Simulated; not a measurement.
# MoS2: stress in a strained cell, part 2 of 2

MoS2 is deformed so: equal xx and yy strain of +1 %. What stress and forces result, by LAPW, PAW and all-electron datasets made for the crystal?

DFT LDA; a database cell (COD). «Crystal datasets» are all-electron PAW datasets made for this crystal.

## 5. All-electron PAW on datasets made for the crystal

input.yaml reads:

```yaml
crystal:
  lattice:
    - [3.1926116176, 0.0, 0.0]
    - [-1.5963058088, 2.7648827653, 0.0]
    - [0.0, 0.0, 12.295]
  atoms:
    - { symbol: Mo, position: [0.3333333333, 0.6666666667, 0.25] }
    - { symbol: Mo, position: [0.6666666667, 0.3333333333, 0.75] }
    - { symbol: S, position: [0.3333333333, 0.6666666667, 0.6275] }
    - { symbol: S, position: [0.6666666667, 0.3333333333, 0.1275] }
    - { symbol: S, position: [0.3333333333, 0.6666666667, 0.8725] }
    - { symbol: S, position: [0.6666666667, 0.3333333333, 0.3725] }
kpoints:
  mp_grid: { grid: [10, 10, 3] }
scf:
  occupations: { method: fermi_dirac, width: 0.03 }
hamiltonian:
  xc: lda
  pseudopotentials: { kind: all_electron, datasets: crystal }
output:
  forces: true
  stress: true
  eigenvalues: true
  efg: { contact_densities: true }
```

Started as:

```console
> dft run input.yaml --threads 2 --pin off --max-ram 8192MiB --backend cpu --events-out ev --progress --plain --runs-dir out
```

Output:

```text
hamiltonian.pseudopotentials.datasets: crystal makes datasets for this crystal and solves the spheres of its atoms anew in each pass: cutoff 300.0 eV, the density's 1200.0 eV; for an error of 0.50 meV an atom under PBE, 3.0 meV for the cell; an energy difference from a run of another recipe may be off by several times the error for the cell, under r2SCAN by more, where some 0.1 meV an atom stays at smaller errors; S in spheres of 1.069 Å, 6 of its electrons in bands; Mo in spheres of 1.302 Å, 14 of its electrons in bands
band count auto-derived: 37 (N_el = 52.0; filled up to band 26; 32 by the electrons, moments and atoms)
Mo: output.efg is read without spin–orbit coupling, which moves field gradients at and beside such atoms by some per cent and up to a factor of two; PAW files take it under magnetization.noncollinear and magnetization.spin_orbit
Engine: dft
Pseudopotentials: kind: all_electron
Pseudopotential: Mo, paw, valence charge 14, recommended cutoff 300 eV (normal), Koelling and Harmon's equation, gaussian nucleus
Pseudopotential: S, paw, valence charge 6, recommended cutoff 300 eV (normal), Koelling and Harmon's equation, gaussian nucleus
Functional definition: SPW92
  exchange = slater_x
  correlation = pw_c
Crystal: 6 atoms, lattice volume = 108.530 Å³
Basis set: ecut = 300 eV, 1289 PW (Γ)
Bands: 37, of which v1, the nominal top of the filled ones, is band 26 counted from 1 (25 counted from 0)
Symmetry: 24 space group operations
Space group: P63/mmc (ITA 194), of the structure as read, at distance tolerance 4.8e-5 Å
k-points: 28 of 300
Non-local potential: Mo, projectors of the file, l = 0: 2, l = 1: 2, l = 2: 2
Non-local potential: S, projectors of the file, l = 0: 1, l = 1: 1, l = 2: 2
PAW form: soft (Blöchl's): semilocal exchange-correlation on the pseudo side does not see the compensation charge
PAW one-centre angular grid: Mo, 590 points (default); XC on its mesh's 1865 points in the sphere
PAW one-centre angular grid: S, 110 points (default); XC on its mesh's 1905 points in the sphere
Initial density: superposition of atomic densities (neutral atoms: chi_scale 0, normalization atom)
Initial wavefunctions: pseudopotential atomic-orbital guess
Functional: x = slater, c = lda
iter 1 solved again at ethr=2.75e-2 eV; its pass at ethr=1.00e-1 eV (dr2=1.43e1 eV) is discarded
SCF iter   1: F=—  HF=-263459.513273 eV  |F-HF|=—  |Δ(HF+E_count)|=         —  Δρ=9.45e-2  dr2=1.45e1  ethr=2.75e-2  ⟨swp⟩=2.3  Hψ=5422  notcnv=0
preconditioner: auto → Resta (q_TF=auto, 2.413 Å⁻¹)  ε∞=5.5  [insulator: Δε(μ)=0.833 eV  Ē_g=10.135 eV  σ=0.030 eV  W_gap=1.00  n_scr=26 (ndim 8)  ℏωp=21.4 eV  f_vac=0.005  D(μ)=0.00/eV (n_scr^D=0)  ε∞_Penn≈5.5]
iter 2 solved again at ethr=2.43e-3 eV; its pass at ethr=2.75e-2 eV (dr2=1.26e0 eV) is discarded
SCF iter   2: F=—  HF=-263456.667078 eV  |F-HF|=—  |Δ(HF+E_count)|=    2.85e0  Δρ=2.61e-2  dr2=1.28e0  ethr=2.43e-3  ⟨swp⟩=2.9  Hψ=4479  notcnv=0  defer=2
SCF iter   3: F=—  HF=-263456.403401 eV  |F-HF|=—  |Δ(HF+E_count)|=   2.64e-1  Δρ=1.41e-2  dr2=2.38e-1  ethr=2.43e-3  ⟨swp⟩=3.1  Hψ=2151  notcnv=0  defer=4
SCF iter   4: F=—  HF=-263456.352478 eV  |F-HF|=—  |Δ(HF+E_count)|=   5.09e-2  Δρ=4.61e-3  dr2=3.51e-2  ethr=4.58e-4  ⟨swp⟩=3.9  Hψ=3168  notcnv=0  defer=9
SCF iter   5: F=—  HF=-263456.351513 eV  |F-HF|=—  |Δ(HF+E_count)|=   9.65e-4  Δρ=1.70e-3  dr2=4.56e-3  ethr=6.76e-5  ⟨swp⟩=3.8  Hψ=2261  notcnv=0  defer=8
SCF iter   6: F=—  HF=-263456.351020 eV  |F-HF|=—  |Δ(HF+E_count)|=   4.93e-4  Δρ=2.71e-4  dr2=1.17e-4  ethr=8.78e-6  ⟨swp⟩=2.9  Hψ=2374  notcnv=0  defer=6
SCF iter   7: F=—  HF=-263456.351048 eV  |F-HF|=—  |Δ(HF+E_count)|=   2.84e-5  Δρ=8.63e-5  dr2=1.06e-5  ethr=2.24e-7  ⟨swp⟩=3.2  Hψ=2090  notcnv=0  defer=4
SCF iter   8: F=—  HF=-263456.351052 eV  |F-HF|=—  |Δ(HF+E_count)|=   3.92e-6  Δρ=2.74e-5  dr2=1.16e-6  ethr=2.04e-8  ⟨swp⟩=2.8  Hψ=1807  notcnv=0  defer=4
SCF iter   9: F=-263456.351053 eV  HF=-263456.351053 eV  |F-HF|=1.59e-8  |Δ(HF+E_count)|=   8.11e-7  Δρ=4.42e-6  dr2=2.48e-8  ethr=2.23e-9  ⟨swp⟩=3.1  Hψ=2005  notcnv=0  defer=3
SCF 1 converged in 9 iterations: F = -263456.351045 eV  dr2 = 2.48e-8
  Residual-converged pass: ⟨swp⟩=3.9  Hψ=2625  notcnv=0  max |occ|·‖R‖ = 6.6e-6 eV (tolerance 6.7e-6 eV)  dr2=2.60e-8  dr2_onsite=1.04e-8  max |Δocc| = 8.5e-11
SCF converged after 9 iterations
Free energy (F): -263456.351045 eV
Harris-Foulkes:  -263456.351045 eV  (|F-HF|=1.59e-8)
Internal energy: -263456.351045 eV  (E = F + TS)
E sigma→0 (E₀):  -263456.351045 eV
Entropy (-TS):   -0.000000 eV (-0.000 meV/atom)
Past the cutoff: the bands carry plane waves up to 1.75 times it, of which those up to 1.5 times it add -0.000206 eV an atom, each by itself; the spheres take 0.000125 eV an atom off the energy for waves past 1.75 times it
By the cutoff:   a pressure is off by up to 0.005 GPa (1.2 times the spheres' own share and the shells' term, over an atom's volume, and 0.004 GPa: a bound that held against runs at twice the plane waves)
Past the cutoffs: a stress includes 0.0006 GPa for waves and charges beyond them, in addition to the slope of what the spheres take
In the spheres:  the bands' charges fall short by 2.4e-6 e at most (sound up to 1e-3)
Fermi energy:    12.277160 eV
--- Per-component energies (eV) ---
  The terms above E_closure are by the made datasets' own strengths, without shells solved beside the bands.
--- Forces (eV/Å), atoms counted from 1 ---
  atom   1  Mo     0.00000000    -0.00000000     0.00000000
  atom   2  Mo     0.00000000     0.00000000     0.00000000
  atom   3  S      0.00000000    -0.00000000    -0.52633515
  atom   4  S      0.00000000     0.00000000    -0.52633515
  atom   5  S      0.00000000    -0.00000000     0.52633515
  atom   6  S      0.00000000     0.00000000     0.52633515
  max |Σ_I F_I| component: 1.11e-16 eV/Å
--- Stress (GPa, compression-positive) ---
       -4.593151       0.000000       0.000000
        0.000000      -4.593151       0.000000
        0.000000       0.000000       3.533676
  P = ⅓ Tr σ = -1.8842 GPa (-18.842 kbar)
--- PAW observables at the nuclei: V_zz in 10²¹ V/m², potentials from the cell's mean, atoms counted from 1 ---
  atom   1  Mo V_zz =    -9.449197   η = -0.0000   by run symmetry: allowed
            electrostatic potential = -6347.173988 V   contact ρ = 592754.804412 e/Å³
  atom   2  Mo V_zz =    -9.449197   η = 0.0000   by run symmetry: allowed
            electrostatic potential = -6347.173988 V   contact ρ = 592754.804412 e/Å³
  atom   3  S  V_zz =    -6.307901   η = 0.0000   by run symmetry: allowed
            electrostatic potential = -1633.382945 V   contact ρ = 19625.244863 e/Å³
  atom   4  S  V_zz =    -6.307901   η = 0.0000   by run symmetry: allowed
            electrostatic potential = -1633.382945 V   contact ρ = 19625.244863 e/Å³
  atom   5  S  V_zz =    -6.307901   η = 0.0000   by run symmetry: allowed
            electrostatic potential = -1633.382945 V   contact ρ = 19625.244863 e/Å³
  atom   6  S  V_zz =    -6.307901   η = 0.0000   by run symmetry: allowed
            electrostatic potential = -1633.382945 V   contact ρ = 19625.244863 e/Å³
--- Band table (eV; the first three rows and the last of 28) ---
  k-point 0: bands = ["-49.6118", "-49.6118", "-23.8220", "-23.8220", "-23.6291", "-23.6291", "-23.6291", "-23.6291", "-3.2239", "-3.0132", "-1.7879", "-1.4088", "4.8424", "5.7818", "8.1285", "8.1285", "8.1386", "8.1386", "8.5125", "9.3104", "9.3104", "9.3478", "9.3478", "10.7128", "10.8453", "11.9694", "13.8210", "13.8210", "13.8362", "13.8362", "14.1615", "14.1615", "14.3128"]
  k-point 1: bands = ["-49.6118", "-49.6118", "-23.8220", "-23.8220", "-23.6291", "-23.6291", "-23.6291", "-23.6291", "-3.1790", "-3.0752", "-1.6858", "-1.4978", "5.0367", "5.4924", "8.1310", "8.1310", "8.1360", "8.1360", "8.9535", "9.3197", "9.3197", "9.3384", "9.3384", "9.8604", "11.4702", "11.8528", "13.8225", "13.8225", "13.8296", "13.8296", "14.2019", "14.2019", "14.2770"]
  k-point 2: bands = ["-49.6082", "-49.6082", "-23.8147", "-23.8146", "-23.6664", "-23.6664", "-23.6375", "-23.6375", "-3.0743", "-2.8655", "-1.7273", "-1.3656", "5.0045", "5.9354", "7.8252", "7.8450", "8.0944", "8.2834", "8.2995", "8.8640", "9.0818", "9.1244", "9.6142", "10.8313", "10.8478", "11.6394", "13.6487", "13.7284", "13.8445", "13.9718", "14.0665", "14.0701", "14.1283"]
  k-point 27: bands = ["-49.5702", "-49.5702", "-23.9327", "-23.9327", "-23.8453", "-23.8453", "-23.7361", "-23.7361", "-1.0452", "-1.0258", "-0.8455", "-0.8254", "5.5321", "5.5972", "6.0842", "6.1635", "7.1076", "7.1637", "7.3818", "7.4828", "8.1348", "8.2966", "9.1349", "9.2917", "10.7969", "10.8607", "12.6854", "12.7021", "14.0358", "14.3700", "14.6115", "14.6371", "15.8278"]
```

Run time: 8.7 s. Hardware: 2 threads of Intel Xeon Platinum 8488C (Sapphire Rapids), shared host; peak memory 0.78 GiB.

Read from it: pressure -1.88 GPa; gap on the k mesh 0.71 eV; largest force 0.526 eV/Å; Vzz Mo1 -9.45 (η = 0.00), S3 -6.31 (η = 0.00) (10²¹ V/m²).

## 6. Side by side

Stress (GPa, compression positive):

```tsv
method	xx	yy	zz	yz	xz	xy
LAPW	-4.59	-4.59	3.54	0.00	0.00	0.00
PAW	-4.64	-4.64	3.48	0.00	0.00	0.00
crystal datasets	-4.59	-4.59	3.53	0.00	0.00	0.00
```

Forces (eV/Å):

```tsv
atom	LAPW x	LAPW y	LAPW z	PAW x	PAW y	PAW z	crystal datasets x	crystal datasets y	crystal datasets z
Mo1	0.000	0.000	0.000	0.000	0.000	0.000	0.000	0.000	0.000
Mo2	0.000	0.000	0.000	0.000	0.000	0.000	0.000	0.000	0.000
S3	0.000	0.000	-0.526	0.000	0.000	-0.521	0.000	0.000	-0.526
S4	0.000	0.000	-0.526	0.000	0.000	-0.521	0.000	0.000	-0.526
S5	0.000	0.000	0.526	0.000	0.000	0.521	0.000	0.000	0.526
S6	0.000	0.000	0.526	0.000	0.000	0.521	0.000	0.000	0.526
```

| method | pressure (GPa) | gap on the k mesh (eV) | largest force (eV/Å) | Vzz Mo1 (10²¹ V/m²) | Vzz S3 (10²¹ V/m²) | SCF cycles, all passes |
| --- | --- | --- | --- | --- | --- | --- |
| LAPW | -1.88 | 0.71 | 0.526 | – | – | 10 |
| PAW | -1.93 | 0.70 | 0.521 | -9.35 | -6.30 | 7 |
| crystal datasets | -1.88 | 0.71 | 0.526 | -9.45 | -6.31 | 9 |

## 7. Results

What follows sums up all 2 parts.

| quantity | value |
| --- | --- |
| pressure | LAPW -1.88, PAW -1.93, crystal datasets -1.88 GPa |
| largest shear or deviatoric stress (LAPW) | 5.42 GPa |

In words: The largest part of the stress beyond the pressure is 5.42 GPa in size, in the zz component; the atoms are carried along and not relaxed. No run of the undeformed cell stands beside it, so the pressure holds what the given cell had before the change. PAW: stress within 0.05 GPa of LAPW, forces within 5 meV/Å. Crystal datasets: stress within 0.01 GPa of LAPW, forces within 1 meV/Å.
